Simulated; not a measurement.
# Sr2AlBiO6: where the electrons are

Aim: see in Sr2AlBiO6 how the density differs from that of free atoms, which states sit where, how the functional moves the density and how compression changes the bonding charge. The geometry is as listed and is not relaxed.

Computed with an electronic-structure code (DFT PBE, scalar-relativistic, plane waves, PAW, unless a step's input says otherwise).

### 1 The system as given

Symmetry: Fm-3m, No. 225, cubic system. Conventional cell: a = 8.064 Å, b = 8.064 Å, c = 8.064 Å, α = 90.00°, β = 90.00°, γ = 90.00°. Sr (site symmetry -43m) is surrounded by 12 O at 2.85 Å. Al (site symmetry m-3m) has 6 O at 1.92 Å in its first shell of neighbours. Around Bi (site symmetry m-3m) lie 6 O at 2.11 Å. O (site symmetry 4mm) is surrounded by 1 Al at 1.92 Å and 1 Bi at 2.11 Å and 4 Sr at 2.85 Å.

As a file:

```xyz
10
Lattice="0.0000 4.0318 4.0318 4.0318 0.0000 4.0318 4.0318 4.0318 0.0000" Properties=species:S:1:pos:R:3 pbc="T T T"
Sr    2.0159    2.0159    2.0159
Sr    6.0477    6.0477    6.0477
Al    0.0000    0.0000    0.0000
Bi    4.0318    4.0318    4.0318
O     1.9244    4.0318    4.0318
O     6.1392    4.0318    4.0318
O     4.0318    1.9244    4.0318
O     4.0318    6.1392    4.0318
O     4.0318    4.0318    1.9244
O     4.0318    4.0318    6.1392
```

The structure comes from the Materials Project (structure only).

### 2 Ground state at the listed geometry

The input, input.yaml:

```yaml
crystal:
  lattice:
    - [0.0, 4.03180606, 4.03180606]
    - [4.03180606, 0.0, 4.03180606]
    - [4.03180606, 4.03180606, 0.0]
  atoms:
    - { symbol: Sr, position: [0.25, 0.25, 0.25] }
    - { symbol: Sr, position: [0.75, 0.75, 0.75] }
    - { symbol: Al, position: [0.0, 0.0, 0.0] }
    - { symbol: Bi, position: [0.5, 0.5, 0.5] }
    - { symbol: O, position: [0.76135023, 0.23864977, 0.23864977] }
    - { symbol: O, position: [0.23864977, 0.76135023, 0.76135023] }
    - { symbol: O, position: [0.23864977, 0.76135023, 0.23864977] }
    - { symbol: O, position: [0.76135023, 0.23864977, 0.76135023] }
    - { symbol: O, position: [0.23864977, 0.23864977, 0.76135023] }
    - { symbol: O, position: [0.76135023, 0.76135023, 0.23864977] }
basis:
  ecutwfc: 420
  fft_grid_basis: typed
kpoints:
  mp_grid: { grid: [6, 6, 6] }
hamiltonian:
  xc: pbe
  pseudopotentials: { kind: paw }
scf:
  occupations: { method: gaussian, width: 0.05 }
output:
  forces: true
  stress: true
  eigenvalues: true
  bader: true
  write_density: true
  volumetric_format: npy
  elf: true
```

The run is started by

```sh
dft run input.yaml --threads 2 --pin off --max-ram 4096MiB --backend cpu --events-out ev --progress --plain --runs-dir out
```

Standard output (excerpt; [...] marks lines left out):

```text
Warning: RAYON_NUM_THREADS=2 ignored (pool sized by the plan → 2); use --threads N
[...]
Pseudopotentials: kind: paw
Pseudopotential: Sr, paw, valence charge 10, recommended cutoff 420 eV (normal), Sr.paw
Pseudopotential: Al, paw, valence charge 3, recommended cutoff 420 eV (normal), Al.paw
Pseudopotential: Bi, paw, valence charge 15, recommended cutoff 420 eV (normal), Bi.paw
Pseudopotential: O, paw, valence charge 6, recommended cutoff 420 eV (normal), O.paw
Functional definition: PBE
[...]
Crystal: 10 atoms, lattice volume = 131.078 Å³
Basis set: ecut = 420 eV, 2637 PW (Γ), exchange–correlation on 80×80×80 points (8 copies of the dense FFT grid, shifted against one another)
Bands: 47, of which v1, the nominal top of the filled ones, is band 37 counted from 1 (36 counted from 0)
Symmetry: 48 space group operations
Space group: Fm-3m (ITA 225), of the structure as read, at distance tolerance 5.1e-5 Å
k-points: 16 of 216
[...]
SCF iter   1: F=—  HF=-23434.266823 eV  |F-HF|=—  |Δ(HF+E_count)|=         —  Δρ=1.93e-3  dr2=4.43e-3  ethr=1.77e-3  ⟨swp⟩=9.2  Hψ=3968  notcnv=0  defer=8
[...]
SCF iter   7: F=-23434.270805 eV  HF=-23434.270805 eV  |F-HF|=3.48e-8  |Δ(HF+E_count)|=   1.26e-7  Δρ=4.38e-6  dr2=4.16e-8  ethr=1.35e-10  ⟨swp⟩=11.7  Hψ=3618  notcnv=0
[...]
SCF converged after 7 iterations
Free energy (F): -23434.270805 eV
[...]
E sigma→0 (E₀):  -23434.270522 eV
Entropy (-TS):   -0.000567 eV (-0.057 meV/atom)
Fermi energy:    9.111676 eV
[...]
--- Forces (eV/Å), atoms counted from 1 ---
  atom   1  Sr    -0.00000000     0.00000000    -0.00000000
  atom   2  Sr    -0.00000000     0.00000000    -0.00000000
  atom   3  Al    -0.00000000    -0.00000000     0.00000000
  atom   4  Bi     0.00000000    -0.00000000    -0.00000000
  atom   5  O      0.23674232    -0.00000000    -0.00000000
  atom   6  O     -0.23674232     0.00000000     0.00000000
  atom   7  O      0.00000000     0.23674232     0.00000000
  atom   8  O     -0.00000000    -0.23674232    -0.00000000
[...]
--- Stress (GPa, compression-positive) ---
       -1.341565       0.000000      -0.000000
        0.000000      -1.341565       0.000000
        0.000000      -0.000000      -1.341565
  P = ⅓ Tr σ = -1.3416 GPa (-13.416 kbar)
--- Band table (eV; the first three rows and the last of 16) ---
[...]
--- Bader charges: 10 sites ---
  site symbol  charge [e]  shift [e]
     0     Sr      1.6000     0.0000
     1     Sr      1.6000     0.0000
     2     Al      2.5563     0.0017
     3     Bi      2.4570     0.0046
     4      O     -1.3689     0.0005
     5      O     -1.3689     0.0005
     6      O     -1.3689     0.0005
     7      O     -1.3689     0.0005
     8      O     -1.3689     0.0005
     9      O     -1.3689     0.0005
  estimated error of the sums over rays = 3.3e-4 e
```

Wall time 92 s (2 threads of AMD EPYC (Zen 3), shared host); peak memory 0.49 GiB.

### 3 Density, ELF and deformation density

Axes a, b and c in the maps are those of this run's conventional cell (a, b, c = 8.064, 8.064, 8.064 Å).

Density in a lattice plane of the grid's cell (edges 8.06 and 8.06 Å, at 0.000 of the third edge), which holds Al and Bi and O.

Ten even steps from '0' (0.03 e/Å³) to '9' (8.41 e/Å³):
```
000014420025752002541000
000000000001210000000000
110000000000000000000001
641000000002320000000014
861000000016861000000016
320000000014641000000002
000000000001110000000000
210000000000000000000001
752002441000000014520025
973014872000000027841037
752002541000000014420025
210000000000000000000001
000000000001110000000000
320000000014641000000002
861000000016861000000016
641000000002320000000014
110000000000000000000001
000000000001210000000000
000014520025752002441000
000027841037973014872000
```
Columns run along the first of these edges and rows up along the second, over one cell in 24 and 20 even steps from the bottom left corner. Atoms in the plane (fractional): Al at (0.00, 0.00), Al at (0.50, 0.50), Bi at (0.00, 0.50), Bi at (0.50, 0.00), O at (0.24, 0.00), O at (0.74, 0.50), O at (0.26, 0.50), O at (0.76, 0.00), O at (0.00, 0.24), O at (0.50, 0.74), O at (0.00, 0.76), O at (0.50, 0.26).

ELF in the same plane.

Ten even steps from '0' (0.00) to '9' (0.83):
```
002799896242024269899720
641258973133333137985214
996102420134443102420169
799510001489898410001599
389720002798389720002798
898410001599799510001489
443102420169996102420134
333137985214641258973133
024269899720002799896242
203378359830003895387330
024269899720002799896242
333137985214641258973133
443102420169996102420134
898410001599799510001489
389720002798389720002798
799510001489898410001599
996102420134443102420169
641258973133333137985214
002799896242024269899720
003895387330203378359830
```
Columns run along the first of these edges and rows up along the second, over one cell in 24 and 20 even steps from the bottom left corner. Atoms in the plane (fractional): Al at (0.00, 0.00), Al at (0.50, 0.50), Bi at (0.00, 0.50), Bi at (0.50, 0.00), O at (0.24, 0.00), O at (0.74, 0.50), O at (0.26, 0.50), O at (0.76, 0.00), O at (0.00, 0.24), O at (0.50, 0.74), O at (0.00, 0.76), O at (0.50, 0.26).

Both are smooth fields of the valence electrons: close to the nuclei they are not physical.

The highest ELF values outside the cores: 0.85 beside O, off the lines to its neighbours, 0.6 Å from O; 0.81 on the O–Al line, 0.7 Å from O.

The reference for the deformation density is the superposition of neutral spherical atoms (taken from a run stopped after its first cycle, not shown).

Deformation density: the crystal less neutral atoms. These are valence pseudo-densities (PAW): inside the atomic spheres they are not the true ones.

Deformation density in a lattice plane of the grid's cell (edges 5.70 and 5.70 Å, at 0.239 of the third edge), which holds Sr and O.

Ten even steps from '0' (-105.86 × 10⁻³ e/Å³) to '9' (255.61 × 10⁻³ e/Å³):
```
123444332222233443321101
134566543222234566542101
135678864322234689665311
135645876422124678645532
224675115532123551156642
223469834642111354279753
222346776542100135567753
222234555432100012445543
222222333322100001233333
222222222221111111112222
222222222222222332222222
223333322222233455432222
223322233222234565654322
223321123322234662166532
222321002322234687169643
222232112332223468648753
222223323332222345656653
222222333332222223456543
222222222222222222233332
222222222222222222211111
```
Columns run along the first of these edges and rows up along the second, over one cell in 24 and 20 even steps from the bottom left corner. Atoms in the plane (fractional): Sr at (0.25, 0.25), O at (0.76, 0.24), O at (0.76, 0.76), O at (0.24, 0.76).

Al–O (1.92 Å): Δρ is +0.06 e/Å³ at the midpoint.
Bi–O (2.11 Å): Δρ is −0.007 e/Å³ at the midpoint: little charge gathers at the midpoint.
O–Sr (2.85 Å): Δρ is −0.01 e/Å³ at the midpoint, with little build-up between the atoms.
Outside the cores the largest gain is 0.16 e/Å³, at the edge of the O core regions, and the largest loss 0.14 e/Å³, at the edge of the Bi core regions.
In all about 0.27 e an atom is rearranged against the free atoms.
Bader charges: Sr +1.60, Al +2.56, Bi +2.46 and O −1.37 e.

### 4 Energy-resolved densities and projections

The windows are set from the levels of the base run, in eV from its Fermi level.

Changes to input.yaml since step 2:

```diff
@@ -26,9 +26,28 @@
   occupations: { method: gaussian, width: 0.05 }
+  n_extra_bands: 10
 output:
   forces: true
-  stress: true
+  stress: false
   eigenvalues: true
-  bader: true
-  write_density: true
+  bader: false
+  write_density: false
   volumetric_format: npy
-  elf: true
+  band_densities:
+    - { e_range: [-0.25, 0.25] }
+    - { e_range: [-1.2, 0.0] }
+    - { e_range: [0.0, 1.2] }
+    - { e_range: [-6.43, -4.27] }
+    - { e_range: [-4.27, -2.14] }
+    - { e_range: [-6.44, 2.43] }
+    - { e_range: [-10.34, -8.93] }
+  dos:
+    e_range: [-30, 8]
+    de: 0.02
+    method: { smearing: { sigma: 0.03, scheme: gaussian } }
+    projected: { site_lists: { Al: [Al], Bi: [Bi], O: [O], Sr: [Sr] } }
+checkpoint:
+  read: start.run
+  write: ck
+  compress: false
+  write_wavefunctions: false
+  write_every: 100000
```

The run is started by

```sh
dft run input.yaml --threads 2 --pin off --max-ram 4096MiB --backend cpu --events-out ev --progress --plain --runs-dir out
```

Standard output (excerpt; [...] marks lines left out):

```text
Warning: RAYON_NUM_THREADS=2 ignored (pool sized by the plan → 2); use --threads N
scf.n_extra_bands = 10 over 37 filled bands (N_el = 74.0): the run solves 47 bands
[...]
[... 6 set-up lines as earlier in the session ...]
[...]
Crystal: 10 atoms, lattice volume = 131.078 Å³
Basis set: ecut = 420 eV, 2637 PW (Γ), exchange–correlation on 80×80×80 points (8 copies of the dense FFT grid, shifted against one another)
Bands: 47, of which v1, the nominal top of the filled ones, is band 37 counted from 1 (36 counted from 0)
[... 1 set-up line as earlier in the session ...]
[...]
  atom   4  Bi     0.00000000    -0.00000000     0.00000000
  atom   5  O      0.23672332    -0.00000000    -0.00000000
  atom   6  O     -0.23672332     0.00000000     0.00000000
  atom   7  O      0.00000000     0.23672332     0.00000000
  atom   8  O     -0.00000000    -0.23672332    -0.00000000
[...]
--- Band table (eV; the first three rows and the last of 16) ---
[...]
--- Band densities, each state counted as filled ---
  window                                       electrons  max residual (eV)  cut levels
  e_range: [-0.25, 0.25]                        0.953704             2.2e-6           0
  e_range: [-1.2, 0]                           10.120370             2.2e-6           0
  e_range: [0, 1.2]                             0.129630             8.1e-5           0
  e_range: [-6.43, -4.27]                       5.148148             1.3e-6           0
  e_range: [-4.27, -2.14]                      10.407407             1.3e-6           0
  e_range: [-6.44, 2.43]                       36.000000             1.5e-4           0
  e_range: [-10.34, -8.93]                      2.000000             7.0e-7           0
```

It took 9 s on 2 threads of AMD EPYC (Zen 3), shared host; peak memory 0.48 GiB.

```
window (eV from the Fermi level)                                  what it holds  states a cell (as electrons)                      main Löwdin character
                −10.3 to −8.9 eV                      a separate group of bands                          2.00  Bi 6s (45 %), O 2p (35 %) and O 2s (15 %)
                 −6.4 to +2.4 eV                      a separate group of bands                         36.00                                O 2p (90 %)
                 −6.4 to −4.3 eV   the lower third of the occupied valence band                          5.15               O 2p (75 %) and Bi 6p (15 %)
                 −4.3 to −2.1 eV  the middle third of the occupied valence band                         10.41                                O 2p (85 %)
                  −1.2 to 0.0 eV   the filled states just under the Fermi level                         10.12                           O 2p (over 95 %)
               −0.25 to +0.25 eV                  the states at the Fermi level                          0.95                           O 2p (over 95 %)
                  0.0 to +1.2 eV     the empty states just over the Fermi level                          0.13  O 2p (55 %), Bi 6s (25 %) and O 2s (10 %)
```

Density of the states at the Fermi level, scaled to one electron a cell, in a lattice plane of the grid's cell (edges 5.70 and 5.70 Å, at 0.239 of the third edge), which holds Sr and O.

Ten even steps from '0' (0.02 × 10⁻³ per Å³) to '9' (191.99 × 10⁻³ per Å³):
```
000000000000000000000000
000111100000000111000000
000136420000000246310000
000148951000000159841000
000148852000000024895100
000026952000000001388310
000001332000000000133210
000000011000000000001100
000000000000000000000000
000000000000000000000000
000000000000000000000000
000000000000000000000000
000000000000000111110000
000000000000000245552000
000000000000000159897200
000000000000000026776310
000000000000000001322210
000000000000000000000000
000000000000000000000000
000000000000000000000000
```
Columns run along the first of these edges and rows up along the second, over one cell in 24 and 20 even steps from the bottom left corner. Atoms in the plane (fractional): Sr at (0.25, 0.25), O at (0.76, 0.24), O at (0.76, 0.76), O at (0.24, 0.76).

Projected on a minimal set of atomic orbitals (Löwdin), they are O 2p (over 95 %). In space (atomic cells sized by Bader volumes) the density divides as O over 95 %, Sr little, Bi little and Al little. It nearly vanishes midway along Al–O contacts. It nearly vanishes midway along Bi–O contacts. The states are tightly held on the atoms.

### 5 The same cell with LDA

Changes to input.yaml since step 2:

```diff
@@ -22,3 +22,3 @@
 hamiltonian:
-  xc: pbe
+  xc: lda
   pseudopotentials: { kind: paw }
@@ -33,2 +33 @@
   volumetric_format: npy
-  elf: true
```

The run is started by

```sh
dft run input.yaml --threads 2 --pin off --max-ram 4096MiB --backend cpu --events-out ev --progress --plain --runs-dir out
```

Standard output (excerpt; [...] marks lines left out):

```text
Warning: RAYON_NUM_THREADS=2 ignored (pool sized by the plan → 2); use --threads N
[...]
[... 5 set-up lines as earlier in the session ...]
Functional definition: SPW92
[...]
Crystal: 10 atoms, lattice volume = 131.078 Å³
Basis set: ecut = 420 eV, 2637 PW (Γ)
Bands: 47, of which v1, the nominal top of the filled ones, is band 37 counted from 1 (36 counted from 0)
[... 2 set-up lines as earlier in the session ...]
k-points: 16 of 216
[...]
  atom   4  Bi     0.00000000    -0.00000000    -0.00000000
  atom   5  O      0.31635761    -0.00000000     0.00000000
  atom   6  O     -0.31635761     0.00000000    -0.00000000
  atom   7  O      0.00000000     0.31635761     0.00000000
  atom   8  O     -0.00000000    -0.31635761    -0.00000000
[...]
--- Stress (GPa, compression-positive) ---
      -10.759881       0.000000       0.000000
        0.000000     -10.759881      -0.000000
        0.000000       0.000000     -10.759881
  P = ⅓ Tr σ = -10.7599 GPa (-107.599 kbar)
--- Band table (eV; the first three rows and the last of 16) ---
[...]
--- Bader charges: 10 sites ---
  site symbol  charge [e]  shift [e]
     0     Sr      1.5779     0.0000
     1     Sr      1.5779     0.0000
     2     Al      2.5344     0.0017
     3     Bi      2.3957     0.0045
     4      O     -1.3476     0.0005
     5      O     -1.3476     0.0005
     6      O     -1.3476     0.0005
     7      O     -1.3476     0.0005
     8      O     -1.3476     0.0005
     9      O     -1.3477     0.0005
  estimated error of the sums over rays = 3.5e-4 e
```

It took 83 s on 2 threads of AMD EPYC (Zen 3), shared host; peak memory 0.45 GiB.

Density with LDA less that of the base run, valid outside the PAW spheres.

The difference in a lattice plane of the grid's cell (edges 5.70 and 5.70 Å, at 0.239 of the third edge), which holds Sr and O.

Ten even steps from ' ' (-24.65 × 10⁻³ e/Å³) to '@' (23.38 × 10⁻³ e/Å³):
```
++++++++==++++++++++++++++++++++==++++++++++++++
++++==--::::--==++++++++++++==--::::--==++++++++
++++--..      ::==++++++++++==::      ::==++++++
++++==......    ::==++++++++==::    ......--++++
++++==::  ..::::..--++++++++++==::::::..  ..==++
++++++==::    ....::==++++++++++--::::      --++
++++++++==::..  ..--==++++**++++++==::..  ..--++
++++++++++++==----==++++++******++++====----==++
++++++++++++++++++++++++++******++++++++++++++++
++++++++++++++++++++++++++++++++++++++++++++++++
++++++======++++++++++++++++++++++++++++++++++++
++++--::::::--==++++++++++++++========++++++++++
++==--::++**++----++++++++++==::......--==++++++
++++----##@@@@##----++++++++==::  ::::..::==++++
++++==::++@@@@@@##::--++++++++--    ::..  ::==++
++++++==--**@@@@%%----++++++++==::  ....    --++
++++++++==--==++++----==++++++++==::........--++
++++++++++==----::::--++++++++++++++==--::--==++
++++++++++++++++====++++++++++++++++++++++++++++
++++++++++++++++++++++++++++++++++++++++++++++++
```
Columns run along the first of these edges and rows up along the second, over one cell in 24 and 20 even steps from the bottom left corner. Atoms in the plane (fractional): Sr at (0.25, 0.25), O at (0.76, 0.24), O at (0.76, 0.76), O at (0.24, 0.76).

How does the change of level move the electrons?

- LDA has more density at the edge of the Bi core regions (up to 0.01 e/Å³) and less at the edge of the O core regions (by 0.02 e/Å³).
- Bader charges are Sr +1.60, Al +2.56, Bi +2.46 and O −1.37 e with PBE and Sr +1.58, Al +2.53, Bi +2.40 and O −1.35 e with LDA.

(Continued in part 2 of 2.)
